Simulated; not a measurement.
# CH₂Ga (quartet): PBE, r2SCAN, PBE0, B3LYP, wB97M-V, B2PLYP over vertical spin and charge gaps, cc-pVTZ, part 2 of 3

Gaussian basis; cc-pVTZ, all electrons in the functionals, frozen cores in the correlation of double hybrids and RPA. The steps go on from the part before.

## 15. PBE0, charge 1, triplet

in.yaml

```yaml
crystal:
  periodic: [false, false, false]
  atoms:
    - {symbol: C, position_ang: [0.000000, 0.000000, 1.687532]}
    - {symbol: Ga, position_ang: [0.000000, 0.000000, -0.263371]}
    - {symbol: H, position_ang: [0.000000, -1.404653, -0.945221]}
    - {symbol: H, position_ang: [0.000000, 1.404653, -0.945221]}
basis:
  gaussian: {orbitals: cc-pVTZ}
total_charge: 1
magnetization: {spin_polarized: true, initial_magnetization: 2}
hamiltonian: {xc: {name: PBE0}}
output: {orbitals: {seedname: orbitals}}
```

Run with:

```
dft run in.yaml --threads 2 --pin off --events-out ev --progress --plain --max-ram 15360MiB --backend cuda --devices 0, --max-vram 18GiB
```

The log of the run, cut to the lines that bear on the results:

```text
Functional definition: PBE0
  name "PBE0"
  cite "Adamo & Barone, J. Chem. Phys. 110, 6158 (1999) doi:10.1063/1.478522"
  cite "Perdew, Burke & Ernzerhof, Phys. Rev. Lett. 77, 3865 (1996) doi:10.1103/PhysRevLett.77.3865"
  parent pbe
[...]
693 factors; their error is unknown
[...]
mean field -53425.09782413 eV, -1963.3361322047 hartree, gradient 2.2e-5 eV, S^2 2.017858; 5 other end points of the search recorded, 0 dependent functions left out
reference -53425.09785350 eV, -1963.3361332843 hartree; 20, 18 occupied and 81, 83 virtual orbitals, 693 factors
Total energy: -53425.09785350 eV, -1963.3361332843 hartree
```

Run time: 1.7 s. Hardware: 1 × H100 (card shared with other runs) with 2 threads of AMD EPYC 7R13, shared host; peak host memory 0.78 GiB.

From the report: ⟨S²⟩ of the determinant 2.018 (pure triplet: 2.00).

From charge 0, quartet: +905.6 kJ/mol.

## 16. PBE0, charge 1, quintet

Changes to in.yaml since step 15:

```diff
@@ -10,4 +10,4 @@
 total_charge: 1
-magnetization: {spin_polarized: true, initial_magnetization: 2}
+magnetization: {spin_polarized: true, initial_magnetization: 4}
 hamiltonian: {xc: {name: PBE0}}
-output: {orbitals: {seedname: orbitals}}
+output: {forces: true, orbitals: {seedname: orbitals}}
```

Same command.

The log of the run, cut to the lines that bear on the results:

```text
Functional definition: PBE0
  name "PBE0"
  cite "Adamo & Barone, J. Chem. Phys. 110, 6158 (1999) doi:10.1063/1.478522"
  cite "Perdew, Burke & Ernzerhof, Phys. Rev. Lett. 77, 3865 (1996) doi:10.1103/PhysRevLett.77.3865"
  parent pbe
[...]
693 factors; their error is unknown
[...]
mean field -53422.95245919 eV, -1963.2572914973 hartree, gradient 3.6e-5 eV, S^2 6.022417; 0 other end points of the search recorded, 0 dependent functions left out
[...]
Total energy: -53422.95249148 eV, -1963.2572926841 hartree
Atom 0 at     0.000000     0.000000     1.687532 Å, force    -0.000000    -0.000000    -0.648145 eV/Å
Atom 1 at     0.000000     0.000000    -0.263371 Å, force     0.000000     0.000000     3.449960 eV/Å
Atom 2 at     0.000000    -1.404653    -0.945221 Å, force    -0.000000    -0.993008    -1.400907 eV/Å
Atom 3 at     0.000000     1.404653    -0.945221 Å, force    -0.000000     0.993008    -1.400907 eV/Å
Dipole moment:    -0.000000     0.000000    -0.560192 e Å
```

It took 1.8 s on 1 × H100 (card shared with other runs) with 2 threads of AMD EPYC 7R13, shared host; peak host memory 0.79 GiB.

From the report: ⟨S²⟩ of the determinant 6.022 (pure quintet: 6.00).

From charge 0, quartet: +1112.6 kJ/mol.

## 17. B3LYP, charge 0, quartet

Changes to in.yaml since step 16:

```diff
@@ -9,5 +9,3 @@
   gaussian: {orbitals: cc-pVTZ}
-total_charge: 1
-magnetization: {spin_polarized: true, initial_magnetization: 4}
-hamiltonian: {xc: {name: PBE0}}
-output: {forces: true, orbitals: {seedname: orbitals}}
+magnetization: {spin_polarized: true, initial_magnetization: 3}
+hamiltonian: {xc: {name: B3LYP}}
```

Same command.

The log of the run, cut to the lines that bear on the results:

```text
Functional definition: B3LYP
  name "B3LYP"
  cite "Stephens, Devlin, Chabalowski & Frisch, J. Phys. Chem. 98, 11623 (1994) doi:10.1021/j100096a001"
  cite "Becke, Phys. Rev. A 38, 3098 (1988) doi:10.1103/PhysRevA.38.3098"
  cite "Lee, Yang & Parr, Phys. Rev. B 37, 785 (1988) doi:10.1103/PhysRevB.37.785"
  cite "Vosko, Wilk & Nusair, Can. J. Phys. 58, 1200 (1980) doi:10.1139/p80-159"
[...]
676 factors; their error is unknown
[...]
mean field -53444.15892375 eV, -1964.0366146957 hartree, gradient 2.8e-5 eV, S^2 3.753527; 0 other end points of the search recorded, 0 dependent functions left out
reference -53444.15915256 eV, -1964.0366231044 hartree; 21, 18 occupied and 80, 83 virtual orbitals, 676 factors
Total energy: -53444.15915256 eV, -1964.0366231044 hartree
```

It took 2.1 s on 1 × H100 (card shared with other runs) with 2 threads of AMD EPYC 7R13, shared host; peak host memory 0.77 GiB.

From the report: ⟨S²⟩ of the determinant 3.754 (pure quartet: 3.75).

## 18. B3LYP, charge 0, doublet

Changes to in.yaml since step 17:

```diff
@@ -9,3 +9,3 @@
   gaussian: {orbitals: cc-pVTZ}
-magnetization: {spin_polarized: true, initial_magnetization: 3}
+magnetization: {spin_polarized: true, initial_magnetization: 1}
 hamiltonian: {xc: {name: B3LYP}}
```

The command is unchanged.

The log of the run, cut to the lines that bear on the results:

```text
Functional definition: B3LYP
  name "B3LYP"
  cite "Stephens, Devlin, Chabalowski & Frisch, J. Phys. Chem. 98, 11623 (1994) doi:10.1021/j100096a001"
  cite "Becke, Phys. Rev. A 38, 3098 (1988) doi:10.1103/PhysRevA.38.3098"
  cite "Lee, Yang & Parr, Phys. Rev. B 37, 785 (1988) doi:10.1103/PhysRevB.37.785"
  cite "Vosko, Wilk & Nusair, Can. J. Phys. 58, 1200 (1980) doi:10.1139/p80-159"
[...]
676 factors; their error is unknown
[...]
mean field -53444.07252784 eV, -1964.0334397046 hartree, gradient 8.5e-6 eV, S^2 1.297269; 8 other end points of the search recorded, 0 dependent functions left out
reference -53444.07275212 eV, -1964.0334479469 hartree; 20, 19 occupied and 81, 82 virtual orbitals, 676 factors
Total energy: -53444.07275212 eV, -1964.0334479469 hartree
```

It took 2.2 s on 1 × H100 (card shared with other runs) with 2 threads of AMD EPYC 7R13, shared host; peak host memory 0.78 GiB.

From the report: ⟨S²⟩ of the determinant 1.297 (pure doublet: 0.75). The determinant is far from a pure spin state, so its energy mixes those of several spin states (harmless only where they are near-degenerate, as at dissociation).

From charge 0, quartet: +8.3 kJ/mol.

## 19. B3LYP, charge 0, sextet

Changes to in.yaml since step 18:

```diff
@@ -9,3 +9,3 @@
   gaussian: {orbitals: cc-pVTZ}
-magnetization: {spin_polarized: true, initial_magnetization: 1}
+magnetization: {spin_polarized: true, initial_magnetization: 5}
 hamiltonian: {xc: {name: B3LYP}}
```

Same command.

The log of the run, cut to the lines that bear on the results:

```text
Functional definition: B3LYP
  name "B3LYP"
  cite "Stephens, Devlin, Chabalowski & Frisch, J. Phys. Chem. 98, 11623 (1994) doi:10.1021/j100096a001"
  cite "Becke, Phys. Rev. A 38, 3098 (1988) doi:10.1103/PhysRevA.38.3098"
  cite "Lee, Yang & Parr, Phys. Rev. B 37, 785 (1988) doi:10.1103/PhysRevB.37.785"
  cite "Vosko, Wilk & Nusair, Can. J. Phys. 58, 1200 (1980) doi:10.1139/p80-159"
[...]
676 factors; their error is unknown
[...]
mean field -53438.28367172 eV, -1963.8207031661 hartree, gradient 3.1e-5 eV, S^2 8.762651; 0 other end points of the search recorded, 0 dependent functions left out
reference -53438.28390479 eV, -1963.8207117312 hartree; 22, 17 occupied and 79, 84 virtual orbitals, 676 factors
Total energy: -53438.28390479 eV, -1963.8207117312 hartree
```

It took 1.6 s on 1 × H100 (card shared with other runs) with 2 threads of AMD EPYC 7R13, shared host; peak host memory 0.78 GiB.

From the report: ⟨S²⟩ of the determinant 8.763 (pure sextet: 8.75).

From charge 0, quartet: +566.9 kJ/mol.

## 20. B3LYP, charge 1, triplet

Changes to in.yaml since step 19:

```diff
@@ -9,3 +9,4 @@
   gaussian: {orbitals: cc-pVTZ}
-magnetization: {spin_polarized: true, initial_magnetization: 5}
+total_charge: 1
+magnetization: {spin_polarized: true, initial_magnetization: 2}
 hamiltonian: {xc: {name: B3LYP}}
```

Launched as before.

The log of the run, cut to the lines that bear on the results:

```text
Functional definition: B3LYP
  name "B3LYP"
  cite "Stephens, Devlin, Chabalowski & Frisch, J. Phys. Chem. 98, 11623 (1994) doi:10.1021/j100096a001"
  cite "Becke, Phys. Rev. A 38, 3098 (1988) doi:10.1103/PhysRevA.38.3098"
  cite "Lee, Yang & Parr, Phys. Rev. B 37, 785 (1988) doi:10.1103/PhysRevB.37.785"
  cite "Vosko, Wilk & Nusair, Can. J. Phys. 58, 1200 (1980) doi:10.1139/p80-159"
[...]
676 factors; their error is unknown
[...]
mean field -53434.89360051 eV, -1963.6961203469 hartree, gradient 2.4e-5 eV, S^2 2.011270; 3 other end points of the search recorded, 0 dependent functions left out
reference -53434.89382007 eV, -1963.6961284157 hartree; 20, 18 occupied and 81, 83 virtual orbitals, 676 factors
Total energy: -53434.89382007 eV, -1963.6961284157 hartree
```

Wall time 1.5 s (1 × H100 (card shared with other runs) with 2 threads of AMD EPYC 7R13, shared host); peak host memory 0.78 GiB.

From the report: ⟨S²⟩ of the determinant 2.011 (pure triplet: 2.00).

From charge 0, quartet: +894.0 kJ/mol.

## 21. B3LYP, charge 1, quintet

Changes to in.yaml since step 20:

```diff
@@ -10,3 +10,3 @@
 total_charge: 1
-magnetization: {spin_polarized: true, initial_magnetization: 2}
+magnetization: {spin_polarized: true, initial_magnetization: 4}
 hamiltonian: {xc: {name: B3LYP}}
```

The command is unchanged.

The log of the run, cut to the lines that bear on the results:

```text
Functional definition: B3LYP
  name "B3LYP"
  cite "Stephens, Devlin, Chabalowski & Frisch, J. Phys. Chem. 98, 11623 (1994) doi:10.1021/j100096a001"
  cite "Becke, Phys. Rev. A 38, 3098 (1988) doi:10.1103/PhysRevA.38.3098"
  cite "Lee, Yang & Parr, Phys. Rev. B 37, 785 (1988) doi:10.1103/PhysRevB.37.785"
  cite "Vosko, Wilk & Nusair, Can. J. Phys. 58, 1200 (1980) doi:10.1139/p80-159"
[...]
676 factors; their error is unknown
[...]
mean field -53432.54073302 eV, -1963.6096540617 hartree, gradient 6.4e-5 eV, S^2 6.018712; 0 other end points of the search recorded, 0 dependent functions left out
reference -53432.54095315 eV, -1963.6096621510 hartree; 21, 17 occupied and 80, 84 virtual orbitals, 676 factors
Total energy: -53432.54095315 eV, -1963.6096621510 hartree
```

Run time: 1.6 s. Hardware: 1 × H100 (card shared with other runs) with 2 threads of AMD EPYC 7R13, shared host; peak host memory 0.78 GiB.

From the report: ⟨S²⟩ of the determinant 6.019 (pure quintet: 6.00).

From charge 0, quartet: +1121.0 kJ/mol.

## 22. wB97M-V, charge 0, quartet

Changes to in.yaml since step 21:

```diff
@@ -9,4 +9,4 @@
   gaussian: {orbitals: cc-pVTZ}
-total_charge: 1
-magnetization: {spin_polarized: true, initial_magnetization: 4}
-hamiltonian: {xc: {name: B3LYP}}
+magnetization: {spin_polarized: true, initial_magnetization: 3}
+hamiltonian: {xc: {name: wB97M-V}}
+output: {orbitals: {seedname: orbitals}}
```

Launched as before.

The log of the run, cut to the lines that bear on the results:

```text
Functional definition: wB97M-V
  name "wB97M-V"
  cite "Mardirossian & Head-Gordon, J. Chem. Phys. 144, 214110 (2016) doi:10.1063/1.4952647"
  cite "Becke, J. Chem. Phys. 107, 8554 (1997) doi:10.1063/1.475007"
  cite "Vydrov & Van Voorhis, J. Chem. Phys. 133, 244103 (2010) doi:10.1063/1.3521275"
  # Of w^i u^j: cxij and so on, Table III.
[...]
  gx(w, u) = 1 - cx + cx01*u + cx10*w
[...]
      + integral(e_c_pw_mod_opposite_spin*gos(b97_w_opposite, b97_u_opposite)) + vv10(b, c)
664 factors; their error is unknown
163 factors; integrals over basis functions are off by at most 1.1e-5 eV
[...]
mean field -53439.28956437 eV, -1963.8576690391 hartree, gradient 3.2e-5 eV, S^2 3.752712; 0 other end points of the search recorded, 0 dependent functions left out
reference -53439.28960831 eV, -1963.8576706539 hartree; 21, 18 occupied and 80, 83 virtual orbitals, 664 factors
Total energy: -53439.28960831 eV, -1963.8576706539 hartree
```

Wall time 3.7 s (1 × H100 (card shared with other runs) with 2 threads of AMD EPYC 7R13, shared host); peak host memory 0.86 GiB.

From the report: ⟨S²⟩ of the determinant 3.753 (pure quartet: 3.75).

## 23. wB97M-V, charge 0, doublet

Changes to in.yaml since step 22:

```diff
@@ -9,4 +9,4 @@
   gaussian: {orbitals: cc-pVTZ}
-magnetization: {spin_polarized: true, initial_magnetization: 3}
+magnetization: {spin_polarized: true, initial_magnetization: 1}
 hamiltonian: {xc: {name: wB97M-V}}
-output: {orbitals: {seedname: orbitals}}
+output: {forces: true, orbitals: {seedname: orbitals}}
```

Same command.

The log of the run:

```text
Functional definition: wB97M-V
  name "wB97M-V"
  cite "Mardirossian & Head-Gordon, J. Chem. Phys. 144, 214110 (2016) doi:10.1063/1.4952647"
  cite "Becke, J. Chem. Phys. 107, 8554 (1997) doi:10.1063/1.475007"
  cite "Vydrov & Van Voorhis, J. Chem. Phys. 133, 244103 (2010) doi:10.1063/1.3521275"
  # Of w^i u^j: cxij and so on, Table III.
  parameter omega = 0.3/bohr
  parameter cx = 0.15
  parameter cx01 = 1.007
  parameter cx10 = 0.259
  parameter css00 = 0.443
  parameter css04 = -1.437
  parameter css10 = -4.535
  parameter css20 = -3.390
  parameter css43 = 4.278
  parameter cos00 = 1.000
  parameter cos10 = 1.358
  parameter cos20 = 2.924
  parameter cos21 = -8.812
  parameter cos60 = -1.390
  parameter cos61 = 9.142
  parameter b = 6.0
  parameter c = 0.01
  gx(w, u) = 1 - cx + cx01*u + cx10*w
  gss(w, u) = css00 + css04*u^4 + css10*w + css20*w^2 + css43*w^4*u^3
  gos(w, u) = cos00 + cos10*w + (cos20 + cos21*u)*w^2 + (cos60 + cos61*u)*w^6
  exchange = spin_sum(e_x_unif_sr(omega)*gx(b97_w, b97_u_x)) + cx*exact_x_sr(omega) + exact_x_lr(omega)
  correlation = spin_sum(e_c_pw_mod_same_spin*gss(b97_w, b97_u_same))
      + integral(e_c_pw_mod_opposite_spin*gos(b97_w_opposite, b97_u_opposite)) + vv10(b, c)
664 factors; their error is unknown
163 factors; integrals over basis functions are off by at most 1.1e-5 eV
mean field evaluation 1: about -53438.2067 eV, gradient 1.3e1 eV
mean field evaluation 2: about -53438.5874 eV, gradient 9.8e0 eV
mean field evaluation 4: about -53438.8855 eV, gradient 3.9e-1 eV
mean field evaluation 8: about -53439.0013 eV, gradient 8.9e-2 eV
mean field evaluation 16: about -53439.0014 eV, gradient 6.1e-5 eV
mean field evaluation 32: about -53438.2067 eV, gradient 1.3e1 eV
mean field -53439.00723105 eV, -1963.8472934811 hartree, gradient 1.9e-6 eV, S^2 0.907290; 6 other end points of the search recorded, 0 dependent functions left out
the calculation of the forces begins
reference -53439.00727508 eV, -1963.8472950990 hartree; 20, 19 occupied and 81, 82 virtual orbitals, 664 factors
WARN: the results are in doubt because the forces break the atoms' symmetry
Total energy: -53439.00727508 eV, -1963.8472950990 hartree
Atom 0 at     0.000000     0.000000     1.687532 Å, force     0.000000     0.001539     0.507016 eV/Å
Atom 1 at     0.000000     0.000000    -0.263371 Å, force     0.000000    -0.012252    -0.369630 eV/Å
Atom 2 at     0.000000    -1.404653    -0.945221 Å, force    -0.000000     0.154319    -0.067161 eV/Å
Atom 3 at     0.000000     1.404653    -0.945221 Å, force    -0.000000    -0.143606    -0.070225 eV/Å
Dipole moment:    -0.000000     0.002740    -0.314594 e Å
In doubt: the forces break the atoms' symmetry
```

Run time: 4.5 s. Hardware: 1 × H100 (card shared with other runs) with 2 threads of AMD EPYC 7R13, shared host; peak host memory 0.87 GiB.

From the report: ⟨S²⟩ of the determinant 0.907 (pure doublet: 0.75). Mind the lines of doubt at the end of the log.

From charge 0, quartet: +27.2 kJ/mol.

## 24. wB97M-V, charge 0, sextet

Changes to in.yaml since step 23:

```diff
@@ -9,4 +9,4 @@
   gaussian: {orbitals: cc-pVTZ}
-magnetization: {spin_polarized: true, initial_magnetization: 1}
+magnetization: {spin_polarized: true, initial_magnetization: 5}
 hamiltonian: {xc: {name: wB97M-V}}
-output: {forces: true, orbitals: {seedname: orbitals}}
+output: {orbitals: {seedname: orbitals}}
```

Launched as before.

The log of the run, cut to the lines that bear on the results:

```text
Functional definition: wB97M-V
  name "wB97M-V"
  cite "Mardirossian & Head-Gordon, J. Chem. Phys. 144, 214110 (2016) doi:10.1063/1.4952647"
  cite "Becke, J. Chem. Phys. 107, 8554 (1997) doi:10.1063/1.475007"
  cite "Vydrov & Van Voorhis, J. Chem. Phys. 133, 244103 (2010) doi:10.1063/1.3521275"
  # Of w^i u^j: cxij and so on, Table III.
[...]
  gx(w, u) = 1 - cx + cx01*u + cx10*w
[...]
      + integral(e_c_pw_mod_opposite_spin*gos(b97_w_opposite, b97_u_opposite)) + vv10(b, c)
664 factors; their error is unknown
163 factors; integrals over basis functions are off by at most 1.1e-5 eV
[...]
mean field -53433.21246072 eV, -1963.6343395992 hartree, gradient 6.7e-5 eV, S^2 8.763279; 1 other end points of the search recorded, 0 dependent functions left out
reference -53433.21250083 eV, -1963.6343410732 hartree; 22, 17 occupied and 79, 84 virtual orbitals, 664 factors
Total energy: -53433.21250083 eV, -1963.6343410732 hartree
```

It took 2.5 s on 1 × H100 (card shared with other runs) with 2 threads of AMD EPYC 7R13, shared host; peak host memory 0.86 GiB.

From the report: ⟨S²⟩ of the determinant 8.763 (pure sextet: 8.75).

From charge 0, quartet: +586.4 kJ/mol.

## 25. wB97M-V, charge 1, triplet

Changes to in.yaml since step 24:

```diff
@@ -9,3 +9,4 @@
   gaussian: {orbitals: cc-pVTZ}
-magnetization: {spin_polarized: true, initial_magnetization: 5}
+total_charge: 1
+magnetization: {spin_polarized: true, initial_magnetization: 2}
 hamiltonian: {xc: {name: wB97M-V}}
```

Launched as before.

The log of the run, cut to the lines that bear on the results:

```text
Functional definition: wB97M-V
  name "wB97M-V"
  cite "Mardirossian & Head-Gordon, J. Chem. Phys. 144, 214110 (2016) doi:10.1063/1.4952647"
  cite "Becke, J. Chem. Phys. 107, 8554 (1997) doi:10.1063/1.475007"
  cite "Vydrov & Van Voorhis, J. Chem. Phys. 133, 244103 (2010) doi:10.1063/1.3521275"
  # Of w^i u^j: cxij and so on, Table III.
[...]
  gx(w, u) = 1 - cx + cx01*u + cx10*w
[...]
      + integral(e_c_pw_mod_opposite_spin*gos(b97_w_opposite, b97_u_opposite)) + vv10(b, c)
664 factors; their error is unknown
163 factors; integrals over basis functions are off by at most 1.1e-5 eV
[...]
mean field -53429.95691837 eV, -1963.5147006247 hartree, gradient 2.5e-5 eV, S^2 2.010764; 2 other end points of the search recorded, 0 dependent functions left out
reference -53429.95696330 eV, -1963.5147022757 hartree; 20, 18 occupied and 81, 83 virtual orbitals, 664 factors
Total energy: -53429.95696330 eV, -1963.5147022757 hartree
```

Run time: 2.4 s. Hardware: 1 × H100 (card shared with other runs) with 2 threads of AMD EPYC 7R13, shared host; peak host memory 0.86 GiB.

From the report: ⟨S²⟩ of the determinant 2.011 (pure triplet: 2.00).

From charge 0, quartet: +900.5 kJ/mol.

## 26. wB97M-V, charge 1, quintet

Changes to in.yaml since step 25:

```diff
@@ -10,4 +10,4 @@
 total_charge: 1
-magnetization: {spin_polarized: true, initial_magnetization: 2}
+magnetization: {spin_polarized: true, initial_magnetization: 4}
 hamiltonian: {xc: {name: wB97M-V}}
-output: {orbitals: {seedname: orbitals}}
+output: {forces: true, orbitals: {seedname: orbitals}}
```

The command is unchanged.

The log of the run:

```text
Functional definition: wB97M-V
  name "wB97M-V"
  cite "Mardirossian & Head-Gordon, J. Chem. Phys. 144, 214110 (2016) doi:10.1063/1.4952647"
  cite "Becke, J. Chem. Phys. 107, 8554 (1997) doi:10.1063/1.475007"
  cite "Vydrov & Van Voorhis, J. Chem. Phys. 133, 244103 (2010) doi:10.1063/1.3521275"
  # Of w^i u^j: cxij and so on, Table III.
  parameter omega = 0.3/bohr
  parameter cx = 0.15
  parameter cx01 = 1.007
  parameter cx10 = 0.259
  parameter css00 = 0.443
  parameter css04 = -1.437
  parameter css10 = -4.535
  parameter css20 = -3.390
  parameter css43 = 4.278
  parameter cos00 = 1.000
  parameter cos10 = 1.358
  parameter cos20 = 2.924
  parameter cos21 = -8.812
  parameter cos60 = -1.390
  parameter cos61 = 9.142
  parameter b = 6.0
  parameter c = 0.01
  gx(w, u) = 1 - cx + cx01*u + cx10*w
  gss(w, u) = css00 + css04*u^4 + css10*w + css20*w^2 + css43*w^4*u^3
  gos(w, u) = cos00 + cos10*w + (cos20 + cos21*u)*w^2 + (cos60 + cos61*u)*w^6
  exchange = spin_sum(e_x_unif_sr(omega)*gx(b97_w, b97_u_x)) + cx*exact_x_sr(omega) + exact_x_lr(omega)
  correlation = spin_sum(e_c_pw_mod_same_spin*gss(b97_w, b97_u_same))
      + integral(e_c_pw_mod_opposite_spin*gos(b97_w_opposite, b97_u_opposite)) + vv10(b, c)
664 factors; their error is unknown
163 factors; integrals over basis functions are off by at most 1.1e-5 eV
mean field evaluation 1: about -53423.0737 eV, gradient 2.6e1 eV
mean field evaluation 2: about -53424.6889 eV, gradient 2.2e1 eV
mean field evaluation 4: about -53427.3929 eV, gradient 1.4e0 eV
mean field evaluation 8: about -53427.4110 eV, gradient 5.6e-2 eV
mean field evaluation 16: about -53427.5242 eV, gradient 3.6e-4 eV
mean field -53427.52424445 eV, -1963.4253015069 hartree, gradient 2.8e-5 eV, S^2 6.020882; 0 other end points of the search recorded, 0 dependent functions left out
the calculation of the forces begins
reference -53427.52428728 eV, -1963.4253030807 hartree; 21, 17 occupied and 80, 84 virtual orbitals, 664 factors
Total energy: -53427.52428728 eV, -1963.4253030807 hartree
Atom 0 at     0.000000     0.000000     1.687532 Å, force    -0.000000     0.000000    -0.624380 eV/Å
Atom 1 at     0.000000     0.000000    -0.263371 Å, force     0.000000    -0.000000     3.387242 eV/Å
Atom 2 at     0.000000    -1.404653    -0.945221 Å, force    -0.000000    -0.920808    -1.381431 eV/Å
Atom 3 at     0.000000     1.404653    -0.945221 Å, force    -0.000000     0.920808    -1.381431 eV/Å
Dipole moment:    -0.000000     0.000000    -0.592351 e Å
```

Wall time 2.7 s (1 × H100 (card shared with other runs) with 2 threads of AMD EPYC 7R13, shared host); peak host memory 0.86 GiB.

From the report: ⟨S²⟩ of the determinant 6.021 (pure quintet: 6.00).

From charge 0, quartet: +1135.2 kJ/mol.

[end of part 2 of 3]
